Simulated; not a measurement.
# InGaAs2: Cu on a In site

What does Cu on a In site do to the electrons of InGaAs2 (R3m host)? The defect is relaxed in a supercell and its densities are compared with the perfect crystal's.

Program: an electronic-structure code. Level of theory: DFT PBE, scalar-relativistic, plane waves, PAW. These are calculated values, not measurements.

### Step 1. Starting point

The structure is trigonal, space group R3m (No. 160). The conventional cell has a = 4.229 Å, b = 4.229 Å, c = 20.702 Å, α = 90.00°, β = 90.00°, γ = 120.00°. In (site symmetry 3m) is surrounded by 4 As at 2.62 to 2.68 Å. Ga (site symmetry 3m) is surrounded by 4 As at 2.48 to 2.56 Å. Around As (site symmetry 3m) lie 1 Ga at 2.48 Å and 3 In at 2.62 Å. As (site symmetry 3m) has 3 Ga at 2.56 Å and 1 In at 2.68 Å in its first shell of neighbours.

Structure file:

```
In Ga As
1.0
     4.22883    7.32455    0.00000
     0.00000   -2.44152  -13.80102
   -12.68649    7.32455    0.00000
In Ga As
16 16 32
Cartesian
  -8.4577 12.2076 -0.8655
  -10.5721 8.5453 -0.8655
  -6.3432 8.5453 -0.8655
  -8.4577 7.3245 -7.7660
  -8.4577 4.8830 -0.8655
  -6.3432 10.9868 -7.7660
  -4.2288 4.8830 -0.8655
  -6.3432 3.6623 -7.7660
  -2.1144 8.5453 -0.8655
  -4.2288 7.3246 -7.7660
  -2.1144 1.2208 -0.8655
  0.0000 7.3245 -7.7660
  0.0000 4.8830 -0.8655
  -2.1144 3.6623 -7.7660
  2.1144 3.6623 -7.7660
  0.0000 0.0000 -7.7660
  -8.4577 12.2076 -11.2177
  -10.5721 8.5453 -11.2177
  -6.3432 8.5453 -11.2177
  -8.4577 9.7661 -4.3172
  -8.4577 4.8830 -11.2177
  -10.5721 6.1038 -4.3172
  -4.2288 4.8830 -11.2177
  -6.3432 6.1038 -4.3172
  -2.1144 8.5453 -11.2177
  -4.2288 9.7661 -4.3172
  -2.1144 1.2208 -11.2177
  -4.2288 2.4415 -4.3172
  0.0000 4.8830 -11.2177
  -2.1144 6.1038 -4.3172
  2.1144 6.1038 -4.3172
  0.0000 2.4415 -4.3172
  -8.4577 12.2076 -13.7027
  -10.5721 8.5453 -13.7027
  -6.3432 8.5453 -13.7027
  -8.4577 9.7661 -6.8022
  -8.4577 4.8830 -13.7027
  -10.5721 6.1038 -6.8022
  -4.2288 4.8830 -13.7027
  -6.3432 6.1038 -6.8022
  -2.1144 8.5453 -13.7027
  -4.2288 9.7661 -6.8022
  -2.1144 1.2208 -13.7027
  -4.2288 2.4415 -6.8022
  0.0000 4.8830 -13.7027
  -2.1144 6.1038 -6.8022
  2.1144 6.1038 -6.8022
  0.0000 2.4415 -6.8022
  -8.4577 12.2076 -3.5413
  -10.5721 8.5453 -3.5413
  -6.3432 8.5453 -3.5413
  -8.4577 7.3246 -10.4418
  -8.4577 4.8830 -3.5413
  -6.3432 10.9868 -10.4418
  -4.2288 4.8830 -3.5413
  -6.3432 3.6623 -10.4418
  -2.1144 8.5453 -3.5413
  -4.2288 7.3246 -10.4418
  -2.1144 1.2208 -3.5413
  0.0000 7.3246 -10.4418
  0.0000 4.8830 -3.5413
  -2.1144 3.6623 -10.4418
  2.1144 3.6623 -10.4418
  0.0000 0.0000 -10.4418
```

The runs take a perfect supercell of 64 atoms; the defect goes to fractional position (0.766, 0.063, 0.922).

### Step 2. The perfect supercell

Input file input.yaml:

```yaml
crystal:
  lattice:
    - [4.22883, 7.324548, 0.0]
    - [0.0, -2.441516, -13.801021]
    - [-12.68649, 7.324548, -1.0e-06]
  atoms:
    - { symbol: In, position: [0.765679, 0.062715, 0.921893] }
    - { symbol: In, position: [0.265679, 0.062715, 0.921893] }
    - { symbol: In, position: [0.515678, 0.062713, 0.671893] }
    - { symbol: In, position: [0.390678, 0.562713, 0.796893] }
    - { symbol: In, position: [0.015679, 0.062715, 0.671893] }
    - { symbol: In, position: [0.890679, 0.562715, 0.796893] }
    - { symbol: In, position: [0.265678, 0.062713, 0.421893] }
    - { symbol: In, position: [0.140678, 0.562713, 0.546893] }
    - { symbol: In, position: [0.765679, 0.062715, 0.421893] }
    - { symbol: In, position: [0.640679, 0.562715, 0.546893] }
    - { symbol: In, position: [0.015678, 0.062713, 0.171893] }
    - { symbol: In, position: [0.890678, 0.562713, 0.296893] }
    - { symbol: In, position: [0.515679, 0.062715, 0.171893] }
    - { symbol: In, position: [0.390679, 0.562715, 0.296893] }
    - { symbol: In, position: [0.640678, 0.562713, 0.046893] }
    - { symbol: In, position: [0.140679, 0.562715, 0.046893] }
    - { symbol: Ga, position: [0.953204, 0.812816, 0.984401] }
    - { symbol: Ga, position: [0.453204, 0.812815, 0.984401] }
    - { symbol: Ga, position: [0.703204, 0.812815, 0.734401] }
    - { symbol: Ga, position: [0.578204, 0.312816, 0.859401] }
    - { symbol: Ga, position: [0.203204, 0.812815, 0.734401] }
    - { symbol: Ga, position: [0.078204, 0.312816, 0.859401] }
    - { symbol: Ga, position: [0.453204, 0.812816, 0.484401] }
    - { symbol: Ga, position: [0.328204, 0.312816, 0.609401] }
    - { symbol: Ga, position: [0.953204, 0.812816, 0.484401] }
    - { symbol: Ga, position: [0.828204, 0.312816, 0.609401] }
    - { symbol: Ga, position: [0.203204, 0.812816, 0.234401] }
    - { symbol: Ga, position: [0.078204, 0.312816, 0.359401] }
    - { symbol: Ga, position: [0.703204, 0.812816, 0.234401] }
    - { symbol: Ga, position: [0.578204, 0.312816, 0.359401] }
    - { symbol: Ga, position: [0.828204, 0.312816, 0.109401] }
    - { symbol: Ga, position: [0.328204, 0.312816, 0.109401] }
    - { symbol: As, position: [0.998218, 0.992873, 0.999406] }
    - { symbol: As, position: [0.498218, 0.992873, 0.999406] }
    - { symbol: As, position: [0.748218, 0.992873, 0.749406] }
    - { symbol: As, position: [0.623218, 0.492873, 0.874406] }
    - { symbol: As, position: [0.248218, 0.992873, 0.749406] }
    - { symbol: As, position: [0.123218, 0.492873, 0.874406] }
    - { symbol: As, position: [0.498218, 0.992873, 0.499406] }
    - { symbol: As, position: [0.373218, 0.492873, 0.624406] }
    - { symbol: As, position: [0.998218, 0.992873, 0.499406] }
    - { symbol: As, position: [0.873218, 0.492873, 0.624406] }
    - { symbol: As, position: [0.248218, 0.992873, 0.249406] }
    - { symbol: As, position: [0.123218, 0.492873, 0.374406] }
    - { symbol: As, position: [0.748219, 0.992875, 0.249406] }
    - { symbol: As, position: [0.623219, 0.492875, 0.374406] }
    - { symbol: As, position: [0.873218, 0.492873, 0.124406] }
    - { symbol: As, position: [0.373218, 0.492873, 0.124406] }
    - { symbol: As, position: [0.814149, 0.256596, 0.93805] }
    - { symbol: As, position: [0.314149, 0.256596, 0.93805] }
    - { symbol: As, position: [0.564149, 0.256596, 0.68805] }
    - { symbol: As, position: [0.439149, 0.756596, 0.81305] }
    - { symbol: As, position: [0.064149, 0.256596, 0.68805] }
    - { symbol: As, position: [0.939149, 0.756596, 0.81305] }
    - { symbol: As, position: [0.314149, 0.256596, 0.43805] }
    - { symbol: As, position: [0.189149, 0.756596, 0.56305] }
    - { symbol: As, position: [0.814149, 0.256596, 0.43805] }
    - { symbol: As, position: [0.689149, 0.756596, 0.56305] }
    - { symbol: As, position: [0.064149, 0.256596, 0.18805] }
    - { symbol: As, position: [0.939149, 0.756596, 0.31305] }
    - { symbol: As, position: [0.564149, 0.256596, 0.18805] }
    - { symbol: As, position: [0.439149, 0.756596, 0.31305] }
    - { symbol: As, position: [0.689149, 0.756596, 0.06305] }
    - { symbol: As, position: [0.189149, 0.756596, 0.06305] }
basis:
  ecutwfc: 420
  fft_grid_basis: typed
kpoints:
  mp_grid: { grid: [2, 1, 1] }
hamiltonian:
  xc: pbe
  pseudopotentials: { kind: paw }
scf:
  occupations: { method: gaussian, width: 0.05 }
output:
  forces: true
  stress: false
  eigenvalues: true
  bader: false
  write_density: true
  volumetric_format: npy
```

Launch:

```console
dft run input.yaml --threads 8 --pin off --max-ram 16384MiB --backend cpu --events-out ev --progress --plain --runs-dir out
```

What it wrote, shortened:

```text
Warning: the atoms were moved onto the symmetric positions of the space group found under crystal.symmetry.tolerance 1.0e-5 (fractional; no operation is sought that the atoms, as they stand in a round, miss by more than twice it, and no atom is moved by as much as it), and the run uses [...]
Warning: RAYON_NUM_THREADS=8 ignored (pool sized by the plan → 8); use --threads N
[...]
Pseudopotentials: kind: paw
Pseudopotential: In, paw, valence charge 13, recommended cutoff 420 eV (normal), In.paw
Pseudopotential: Ga, paw, valence charge 13, recommended cutoff 420 eV (normal), Ga.paw
Pseudopotential: As, paw, valence charge 15, recommended cutoff 420 eV (normal), As.paw
Functional definition: PBE
[...]
Crystal: 64 atoms, lattice volume = 1709.906 Å³
[...]
SCF iter   8: F=-305506.101417 eV  HF=-305506.101417 eV  |F-HF|=6.23e-8  |Δ(HF+E_count)|=   9.59e-8  Δρ=1.37e-6  dr2=8.49e-8  ethr=1.12e-11  ⟨swp⟩=10.0  Hψ=5055  notcnv=0
[...]
SCF converged after 8 iterations
Free energy (F): -305506.101417 eV
[...]
E sigma→0 (E₀):  -305506.086683 eV
Entropy (-TS):   -0.029468 eV (-0.460 meV/atom)
Fermi energy:    7.245600 eV
[...]
--- Forces (eV/Å), atoms counted from 1 ---
  atom   1  In     0.02539257    -0.00634392    -0.15949841
  atom   2  In     0.02539257    -0.00634392    -0.15949841
  atom   3  In     0.02539257    -0.00634392    -0.15949841
  atom   4  In     0.02539257    -0.00634392    -0.15949841
  atom   5  In     0.02539257    -0.00634392    -0.15949841
  atom   6  In     0.02539257    -0.00634392    -0.15949841
  atom   7  In     0.02539257    -0.00634392    -0.15949841
  atom   8  In     0.02539257    -0.00634392    -0.15949841
[...]
--- Band table (eV) ---
[...]
```

It took 46 s on 8 threads of Arm Neoverse N1, shared host; peak memory 7.8 GiB.

### Step 3. Relaxing the defect cell

Atoms within 3.2 Å of the site are nudged at random by about 0.03 Å, and the nearest get small starting moments, so that symmetry and spin can break.

input.yaml: that of step 2 with these lines changed.

```diff
@@ -6,3 +6,3 @@
   atoms:
-    - { symbol: In, position: [0.765679, 0.062715, 0.921893] }
+    - { symbol: Cu, position: [0.7614521313, 0.0652252052, 0.9239965057], spin: 0.5 }
     - { symbol: In, position: [0.265679, 0.062715, 0.921893] }
@@ -38,5 +38,5 @@
     - { symbol: Ga, position: [0.328204, 0.312816, 0.109401] }
-    - { symbol: As, position: [0.998218, 0.992873, 0.999406] }
-    - { symbol: As, position: [0.498218, 0.992873, 0.999406] }
-    - { symbol: As, position: [0.748218, 0.992873, 0.749406] }
+    - { symbol: As, position: [0.9977460539, 0.9929240103, 0.9971164711], spin: 0.5 }
+    - { symbol: As, position: [0.495480418, 0.9934325075, 1.0008341872], spin: 0.5 }
+    - { symbol: As, position: [0.7488878034, 0.9950288049, 0.7473723664], spin: 0.5 }
     - { symbol: As, position: [0.623218, 0.492873, 0.874406] }
@@ -54,3 +54,3 @@
     - { symbol: As, position: [0.373218, 0.492873, 0.124406] }
-    - { symbol: As, position: [0.814149, 0.256596, 0.93805] }
+    - { symbol: As, position: [0.8152984932, 0.256895617, 0.9351117245], spin: 0.5 }
     - { symbol: As, position: [0.314149, 0.256596, 0.93805] }
@@ -70,2 +70,4 @@
     - { symbol: As, position: [0.189149, 0.756596, 0.06305] }
+magnetization:
+  spin_polarized: true
 basis:
@@ -83,5 +85,10 @@
   stress: false
-  eigenvalues: true
+  eigenvalues: false
   bader: false
-  write_density: true
+  write_density: false
   volumetric_format: npy
+  populations: true
+relax:
+  adjacent_minimum: "off"
+  max_steps: 30
+  f_tol: 0.05
```

Launch:

```console
dft run input.yaml --threads 8 --pin off --max-ram 16384MiB --backend cpu --events-out ev --progress --plain --runs-dir out
```

What it wrote:

```text
settings of this run that can trade accuracy for cost: output.eigenvalues: false. Do not mix this run's numbers with those of runs without the same settings; the input reference describes each key
Warning: RAYON_NUM_THREADS=8 ignored (pool sized by the plan → 8); use --threads N
Engine: dft, aarch64-unknown-linux-gnu
Pseudopotentials: kind: paw
Pseudopotential: Cu, paw, valence charge 19, recommended cutoff 420 eV (normal), Cu.paw
Pseudopotential: In, paw, valence charge 13, recommended cutoff 420 eV (normal), In.paw
Pseudopotential: Ga, paw, valence charge 13, recommended cutoff 420 eV (normal), Ga.paw
Pseudopotential: As, paw, valence charge 15, recommended cutoff 420 eV (normal), As.paw
Functional definition: PBE
  parameter kappa = 0.804
  parameter beta = 0.06672455060314922
  exchange = pbe_x(kappa = kappa, mu = beta*pi^2/3)
  correlation = pbe_c(beta = beta)
Crystal: 64 atoms, lattice volume = 1709.906 Å³
Basis set: ecut = 420 eV, 33435 PW (Γ), exchange–correlation on 120×192×200 points (8 copies of the dense FFT grid, shifted against one another)
Bands: 543, of which v1, the nominal top of the filled ones, is band 451 counted from 1 (450 counted from 0)
Symmetry: 1 space group operations
Space group: P1 (ITA 1), of the structure as read, at distance tolerance 1.2e-4 Å
Magnetic group: BNS 1.1 (UNI 1), of the structure as read, at distance tolerance 1.2e-4 Å
k-points: 2
Non-local potential: Cu, projectors of the file, l = 0: 3, l = 1: 2, l = 2: 3, l = 3: 1
Non-local potential: In, projectors of the file, l = 0: 2, l = 1: 2, l = 2: 2, l = 3: 2
Non-local potential: Ga, projectors of the file, l = 0: 2, l = 1: 2, l = 2: 3, l = 3: 1
Non-local potential: As, projectors of the file, l = 0: 2, l = 1: 2, l = 2: 3, l = 3: 1
PAW form: soft (Blöchl's): semilocal exchange-correlation on the pseudo side does not see the compensation charge
PAW one-centre angular grid: Cu, 590 points (default); XC on 64 Gauss nodes
PAW one-centre angular grid: In, 590 points (default); XC on 64 Gauss nodes
PAW one-centre angular grid: Ga, 590 points (default); XC on 64 Gauss nodes
PAW one-centre angular grid: As, 590 points (default); XC on 64 Gauss nodes
Initial density: superposition of atomic densities (chi_scale 0.1, normalization cell)
Starting moments: Σ|m| = 2.5 μB on 5 of 64 sites
Initial wavefunctions: pseudopotential atomic-orbital guess
Functional: x = pbe(κ = 0.804, μ = 0.2195149727645171), c = pbe(β = 0.06672455060314922)
SCF iter   1: F=—  HF=-306540.270800 eV  |F-HF|=—  |Δ(HF+E_count)|=         —  Δρ=6.05e-2 (↑2.91e-2 ↓6.05e-2)  dr2=1.40e2  dr2_m=6.04e0  M=2.376 μB ∫|m|=2.513 μB  β_m=0.30  ethr=3.10e-3  ⟨swp⟩=6.0  Hψ=7336  notcnv=0
preconditioner: auto → Resta (q_TF=auto, 2.452 Å⁻¹)  ε∞=3.6  [insulator: Δε(μ)=0.101 eV  Ē_g=13.309 eV  σ=0.050 eV  W_gap=0.51  n_scr=428 (ndim 8)  ℏωp=21.5 eV  f_vac=0.017  D(μ)=17.37/eV (n_scr^D=70)  ε∞_Penn≈3.6]
spin=Collinear: Resta preconditioning applied to the charge; magnetization (m = ρ↑ − ρ↓) channel mixes plain (no charge-response kernel on spin).
SCF iter   2: F=—  HF=-306546.997879 eV  |F-HF|=—  |Δ(HF+E_count)|=    6.73e0  Δρ=3.96e-2 (↑2.05e-2 ↓3.96e-2)  dr2=5.70e1  dr2_m=2.46e0  M=0.001 μB ∫|m|=0.227 μB  β_m=0.30  ethr=3.10e-3  ⟨swp⟩=4.0  Hψ=5205  notcnv=0  defer=330
SCF iter   3: F=—  HF=-306534.536824 eV  |F-HF|=—  |Δ(HF+E_count)|=    1.25e1  Δρ=2.24e-2 (↑1.16e-2 ↓2.24e-2)  dr2=1.77e1  dr2_m=1.14e0  M=0.009 μB ∫|m|=0.270 μB  β_m=0.30  ethr=3.10e-3  ⟨swp⟩=3.0  Hψ=4696  notcnv=0  defer=336
SCF iter   4: F=—  HF=-306542.090862 eV  |F-HF|=—  |Δ(HF+E_count)|=    7.55e0  Δρ=1.04e-1 (↑7.90e-2 ↓1.04e-1)  dr2=6.54e2  dr2_m=2.69e0  M=2.007 μB ∫|m|=2.072 μB  β_m=0.30  ethr=1.96e-3  ⟨swp⟩=5.8  Hψ=5099  notcnv=0  defer=324
SCF iter   5: F=—  HF=-306535.048507 eV  |F-HF|=—  |Δ(HF+E_count)|=    7.04e0  Δρ=2.42e-2 (↑7.07e-3 ↓2.42e-2)  dr2=1.99e1  dr2_m=1.33e0  M=0.003 μB ∫|m|=0.161 μB  β_m=0.30  ethr=1.96e-3  ⟨swp⟩=3.2  Hψ=4779  notcnv=0  defer=327
[... 159 lines left out ...]
    - { symbol: As, position: [0.9974595376798299, 0.9919525930851949, 0.5005093079190397] }
    - { symbol: As, position: [0.8727710859884354, 0.4919461352356937, 0.6250015082097753] }
    - { symbol: As, position: [0.24789638001662262, 0.9930417865762785, 0.24745355062668123] }
    - { symbol: As, position: [0.12290463314052597, 0.4919179799570662, 0.3742941797733148] }
    - { symbol: As, position: [0.7481893540943929, 0.9929178234309604, 0.24885444059149803] }
    - { symbol: As, position: [0.6228686286821252, 0.49279378471973795, 0.37469053510410383] }
    - { symbol: As, position: [0.8731340502188287, 0.4914437199945985, 0.12319088390231625] }
    - { symbol: As, position: [0.3725215156678386, 0.4931288886841278, 0.12383223488028454] }
    - { symbol: As, position: [0.8099297555512807, 0.24078553737375125, 0.9366886710128047] }
    - { symbol: As, position: [0.31382884536156225, 0.25634174250689845, 0.9376438970303124] }
    - { symbol: As, position: [0.5640885984556605, 0.25655864912888937, 0.6890408711391429] }
    - { symbol: As, position: [0.4398450730157022, 0.7572730340186086, 0.8137968670147397] }
    - { symbol: As, position: [0.06350217554323871, 0.25651097617435203, 0.6889427131115673] }
    - { symbol: As, position: [0.9387631892101325, 0.7576609323377249, 0.8136501849947355] }
    - { symbol: As, position: [0.3141459262858652, 0.2578867174101755, 0.43788664388947673] }
    - { symbol: As, position: [0.18922499523343236, 0.7568092690615109, 0.5632864247613009] }
    - { symbol: As, position: [0.814141349954323, 0.2576981543403784, 0.4380561280523528] }
    - { symbol: As, position: [0.6893881534545195, 0.7585135486614822, 0.5642706695235236] }
    - { symbol: As, position: [0.06336798638094868, 0.25718000778940286, 0.1868898116866869] }
    - { symbol: As, position: [0.9391624035145876, 0.757066886004968, 0.31254932997830376] }
    - { symbol: As, position: [0.5647012319012737, 0.25781651332430233, 0.18703557464457737] }
    - { symbol: As, position: [0.439305547800207, 0.7574291865685847, 0.3129345384944026] }
    - { symbol: As, position: [0.6895468040566975, 0.7582697369890459, 0.06261746331960648] }
    - { symbol: As, position: [0.19010206843755034, 0.760759741151581, 0.06226382062870332] }
--- Löwdin populations: 64 sites ---
  site symbol       q [e]    m [muB]
     0     Cu     18.3435     0.0000
     1     In     12.7428     0.0000
     2     In     12.7330     0.0000
     3     In     12.7257     0.0000
     4     In     12.7327     0.0000
     5     In     12.7277    -0.0000
     6     In     12.7272     0.0000
     7     In     12.7245    -0.0000
     8     In     12.7278     0.0000
     9     In     12.7245     0.0000
    10     In     12.7374     0.0000
    11     In     12.7257    -0.0000
    12     In     12.7378     0.0000
    13     In     12.7256    -0.0000
    14     In     12.7284    -0.0000
    15     In     12.7281    -0.0000
    16     Ga     12.9433     0.0000
    17     Ga     12.9435     0.0000
    18     Ga     12.9396     0.0000
    19     Ga     12.9306     0.0000
    20     Ga     12.9371    -0.0000
    21     Ga     12.9313     0.0000
    22     Ga     12.9343    -0.0000
    23     Ga     12.9288    -0.0000
    24     Ga     12.9338    -0.0000
    25     Ga     12.9319    -0.0000
    26     Ga     12.9369    -0.0000
    27     Ga     12.9301    -0.0000
    28     Ga     12.9358    -0.0000
    29     Ga     12.9303     0.0000
    30     Ga     12.9332     0.0000
    31     Ga     12.9339    -0.0000
    32     As     15.2485    -0.0000
    33     As     15.2460    -0.0000
    34     As     15.2715    -0.0000
    35     As     15.1871    -0.0000
    36     As     15.1733    -0.0000
    37     As     15.1868    -0.0000
    38     As     15.1784     0.0000
    39     As     15.1892    -0.0000
    40     As     15.1772     0.0000
    41     As     15.1898    -0.0000
    42     As     15.1681     0.0000
    43     As     15.1906    -0.0000
    44     As     15.1769     0.0000
    45     As     15.1883    -0.0000
    46     As     15.1859    -0.0000
    47     As     15.1885    -0.0000
    48     As     15.1871    -0.0000
    49     As     15.0736     0.0000
    50     As     15.0752     0.0000
    51     As     15.0696     0.0000
    52     As     15.0738     0.0000
    53     As     15.0708     0.0000
    54     As     15.0763    -0.0000
    55     As     15.0753    -0.0000
    56     As     15.0759    -0.0000
    57     As     15.0716     0.0000
    58     As     15.0749     0.0000
    59     As     15.0705     0.0000
    60     As     15.0733     0.0000
    61     As     15.0723    -0.0000
    62     As     15.0676     0.0000
    63     As     15.0636     0.0000
  spilling = 0.001481 (of n_electrons = 902.000000)
settings of this run that can trade accuracy for cost: output.eigenvalues: false. Do not mix this run's numbers with those of runs without the same settings; the input reference describes each key
```

Run time: 9.8 min. Hardware: 8 threads of Arm Neoverse N1, shared host; peak memory 11 GiB.

```
step  energy from step 1 (eV)  largest force component (eV/Å)
   1                    0.000                           1.194
   2                   -0.658                           0.401
   3                   -0.743                           0.180
   4                   -0.758                           0.018
   5                   -0.758                           0.018
```

(Part 1 of 3 ends here.)
